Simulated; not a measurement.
**NH2Br (triplet): one geometry, many settings at distance Br1–H2 along a hydrogen transfer = 1.475 Å**

Aim: run NH2Br (triplet) at one geometry under a spread of methods and options, and see what each costs and gives.

The runs use an electronic-structure code, Gaussian basis; the settings change from run to run.

7 further runs of the same task are left out: 7 that didn't finish.

### 1 The system

The geometry derives from fragments relaxed apart (PBE0/def2-TZVP) and kept rigid, so it is no stationary point. A hydrogen atom is moved between rigid fragments. No spin-orbit coupling is included. The filled d shell of Br may be among the frozen orbitals whatever the setting's name suggests; the logs give the count.

4 atoms, charge 0, spin multiplicity 3.

Atoms are counted from 1 here; the program's logs count them from 0.

Bond lengths: Br1–H2 1.475 Å, N3–H4 1.040 Å.

### 2 CCSD on UHF/cc-pVDZ

Contents of in.yaml:

```yaml
crystal:
  periodic: [false, false, false]
  atoms:
    - {symbol: Br, position_ang: [-1.858020, 0.251057, 0.000000]}
    - {symbol: H, position_ang: [-0.383020, 0.251057, 0.000000]}
    - {symbol: N, position_ang: [0.985980, 0.251057, 0.000000]}
    - {symbol: H, position_ang: [1.255061, -0.753170, 0.000000]}
basis:
  gaussian: {orbitals: cc-pVDZ, point_charges: [{charge: 0.50, position_ang: [3.951, 0.414, 0.230]}]}
magnetization: {spin_polarized: true, initial_magnetization: 2}
correlation: {method: ccsd, electrons: outside_noble_gas}
scf: {lower_state_search: light}
```

Command:

```sh
dft run in.yaml --threads 1 --pin off --events-out ev --progress --plain --max-ram 2393MiB
```

Standard output, shortened:

```text
Functional definition: HF
  name "HF"
  cite "Fock, Z. Phys. 61, 126 (1930) doi:10.1007/BF01340294"
  parent pbe
[...]
541 factors; integrals over basis functions are off by at most 1.3e-3 eV
[...]
mean field -71508.95375094 eV, -2627.9055798372 hartree, gradient 2.4e-6 eV, S^2 2.034780; 2 other end points of the search recorded, 0 dependent functions left out
determinant -71508.95375094 eV, -2627.9055798372 hartree, with singles and doubles -71516.51737321 eV, -2628.1835378290 hartree
determinant -71506.49361090 eV, -2627.8151713585 hartree, with singles and doubles -71514.29395132 eV, -2628.1018285816 hartree
determinant -71506.46507672 eV, -2627.8141227466 hartree, with singles and doubles -71514.24964464 eV, -2628.1002003412 hartree
15 core orbitals not correlated: weight in the atoms' cores, before any rotation towards them, 1.000 or more for the frozen orbitals, at most 0.000 for the correlated occupied ones
reference -71508.95375094 eV, -2627.9055798372 hartree; 8, 6 occupied and 28, 30 virtual orbitals, 541 factors
second order -6.63932644 eV of doubles, -0.00000000 eV of singles
cycle   1  -7.56412159 eV  change   -5.0e-4 eV  update   1.7e-3
[...]
cycle   9  -7.56537449 eV  change   -2.9e-6 eV  update   6.0e-6
Total energy: -71516.51912543 eV, -2628.1836022219 hartree
```

Wall time 2.8 s (1 thread of Arm Neoverse V2, shared host).

From the report: ⟨S²⟩ of the determinant 2.035 (pure triplet: 2.00); correlation -7.5654 eV; T1 0.017; largest double amplitude 0.05.

### 3 HF/def2-SVP

Contents of in.yaml:

```yaml
crystal:
  periodic: [false, false, false]
  atoms:
    - {symbol: Br, position_ang: [-1.858020, 0.251057, 0.000000]}
    - {symbol: H, position_ang: [-0.383020, 0.251057, 0.000000]}
    - {symbol: N, position_ang: [0.985980, 0.251057, 0.000000]}
    - {symbol: H, position_ang: [1.255061, -0.753170, 0.000000]}
basis:
  gaussian: {orbitals: def2-SVP}
magnetization: {spin_polarized: true, initial_magnetization: 2}
hamiltonian: {xc: hf}
output: {orbitals: {seedname: orbitals}}
```

The command is unchanged.

Standard output:

```text
Functional definition: HF
  name "HF"
  cite "Fock, Z. Phys. 61, 126 (1930) doi:10.1007/BF01340294"
  parent pbe
  exchange = exact_x
  correlation = 0
558 factors; integrals over basis functions are off by at most 1.3e-3 eV
mean field evaluation 1: about -71498.6956 eV, gradient 1.1e1 eV
mean field evaluation 2: about -71498.7143 eV, gradient 1.1e1 eV
mean field evaluation 4: about -71499.8734 eV, gradient 1.7e0 eV
mean field evaluation 8: about -71499.9197 eV, gradient 2.7e-1 eV
mean field evaluation 16: about -71499.9221 eV, gradient 1.9e-5 eV
mean field evaluation 32: about -71490.7927 eV, gradient 9.9e0 eV
mean field -71499.92207754 eV, -2627.5736719619 hartree, gradient 1.9e-5 eV, S^2 2.029704; 0 other end points of the search recorded, 0 dependent functions left out
reference -71499.92207754 eV, -2627.5736719619 hartree; 23, 21 occupied and 33, 35 virtual orbitals, 558 factors
Total energy: -71499.92207754 eV, -2627.5736719619 hartree
```

Wall time 0.63 s (1 thread of Arm Neoverse V2, shared host).

From the report: ⟨S²⟩ of the determinant 2.030 (pure triplet: 2.00).

### 4 MP2 on UHF/cc-pVDZ

in.yaml: that of step 3 with these lines changed.

```diff
@@ -8,5 +8,7 @@
 basis:
-  gaussian: {orbitals: def2-SVP}
+  gaussian: {orbitals: cc-pVDZ}
 magnetization: {spin_polarized: true, initial_magnetization: 2}
-hamiltonian: {xc: hf}
-output: {orbitals: {seedname: orbitals}}
+correlation: {method: mp2, electrons: outside_noble_gas}
+accuracy: high
+scf: {lower_state_search: light}
+output: {forces: true}
```

The command is unchanged.

Standard output, shortened:

```text
Functional definition: HF
  name "HF"
  cite "Fock, Z. Phys. 61, 126 (1930) doi:10.1007/BF01340294"
  parent pbe
[...]
990 factors; integrals over basis functions are off by at most 4.7e-9 eV
[...]
mean field -71509.12841021 eV, -2627.9119984471 hartree, gradient 6.8e-8 eV, S^2 2.028947; 1 other end points of the search recorded, 0 dependent functions left out
15 core orbitals not correlated: weight in the atoms' cores, before any rotation towards them, 1.000 or more for the frozen orbitals, at most 0.000 for the correlated occupied ones
reference -71509.12841021 eV, -2627.9119984471 hartree; 8, 6 occupied and 28, 30 virtual orbitals, 990 factors
second order -6.61195709 eV of doubles, -0.00000000 eV of singles
[...]
Total energy: -71515.74036730 eV, -2628.1549833883 hartree
Atom 0 at    -1.858020     0.251057     0.000000 Å, force    -1.028129    -0.199759     0.000000 eV/Å
Atom 1 at    -0.383020     0.251057     0.000000 Å, force    -0.065192     0.450832     0.000000 eV/Å
Atom 2 at     0.985980     0.251057     0.000000 Å, force     0.990488    -0.049675     0.000000 eV/Å
Atom 3 at     1.255061    -0.753170     0.000000 Å, force     0.102833    -0.201398    -0.000000 eV/Å
Dipole moment:     0.546408    -0.301975     0.000000 e Å
```

Wall time 2.6 s (1 thread of Arm Neoverse V2, shared host).

From the report: ⟨S²⟩ of the determinant 2.029 (pure triplet: 2.00).

### 5 BCCD(T)/6-31G

Contents of in.yaml:

```yaml
crystal:
  periodic: [false, false, false]
  atoms:
    - {symbol: Br, position_ang: [-1.858020, 0.251057, 0.000000]}
    - {symbol: H, position_ang: [-0.383020, 0.251057, 0.000000]}
    - {symbol: N, position_ang: [0.985980, 0.251057, 0.000000]}
    - {symbol: H, position_ang: [1.255061, -0.753170, 0.000000]}
basis:
  gaussian: {orbitals: 6-31G}
magnetization: {spin_polarized: false, initial_magnetization: 2}
hamiltonian: {xc: {name: r2SCAN}}
correlation: {method: bccd_t, electrons: outside_noble_gas}
```

Launched as before.

Standard output, shortened:

```text
Functional definition: r2SCAN
  name "r2SCAN"
  cite "Furness, Kaplan, Ning, Perdew & Sun, J. Phys. Chem. Lett. 11, 8208 (2020) doi:10.1021/acs.jpclett.0c02405"
  cite "Furness, Kaplan, Ning, Perdew & Sun, J. Phys. Chem. Lett. 11, 9248 (2020) doi:10.1021/acs.jpclett.0c03077"
  parent r2scan
[...]
455 factors; integrals over basis functions are off by at most 5.8e-4 eV
[...]
mean field -71553.02957829 eV, -2629.5253366168 hartree, gradient 4.0e-6 eV, S^2 2.000000; 6 other end points of the search recorded, 0 dependent functions left out
15 core orbitals not correlated: weight in the atoms' cores, before any rotation towards them, 0.999 or more for the frozen orbitals, at most 0.000 for the correlated occupied ones
reference -71498.47198180 eV, -2627.5203819263 hartree; 8, 6 occupied and 19, 21 virtual orbitals, 455 factors
second order -3.38910797 eV of doubles, -0.37683496 eV of singles
cycle   1  -4.01484957 eV  change   -2.5e-1 eV  update   6.3e-2
[...]
cycle  12  -4.20329307 eV  change    4.1e-6 eV  update   1.1e-5
perturbative correction -0.06083483 eV, -0.0022356387 hartree
Total energy: -71502.73610970 eV, -2627.6770857363 hartree
```

Run time: 9 s. Hardware: 1 thread of Arm Neoverse V2, shared host.

From the report: correlation -4.2641 eV; largest double amplitude 0.05.

### 6 The runs in one table

Where basis and cores are those of an earlier UCCSDT(Q)/cc-pVDZ run (-71516.8266 eV), and the state is the same kind, the miss against it is given.

```tsv
level	correlated	functions	energy (eV)	from UCCSDT(Q) (meV)	time
CCSD on UHF/cc-pVDZ (beside a point charge)	outside noble gas	51	-71516.5191		2.8 s
HF/def2-SVP		56	-71499.9221		0.63 s
MP2 on UHF/cc-pVDZ	outside noble gas	51	-71515.7404	1086.2	2.6 s
BCCD(T)/6-31G (on r2SCAN orbitals)	outside noble gas	42	-71502.7361		9 s
```

### 7 Outcome

```
quantity                                    value
    runs                                        4
quickest                      HF/def2-SVP, 0.63 s
 slowest  BCCD(T)/6-31G (on r2SCAN orbitals), 9 s
```

What this shows: Total energies in different bases, with other cores or another treatment of relativity can't be set against each other. BCCD(T)/6-31G (on r2SCAN orbitals) took 14 times as long as HF/def2-SVP; the jobs differ in more than the method.
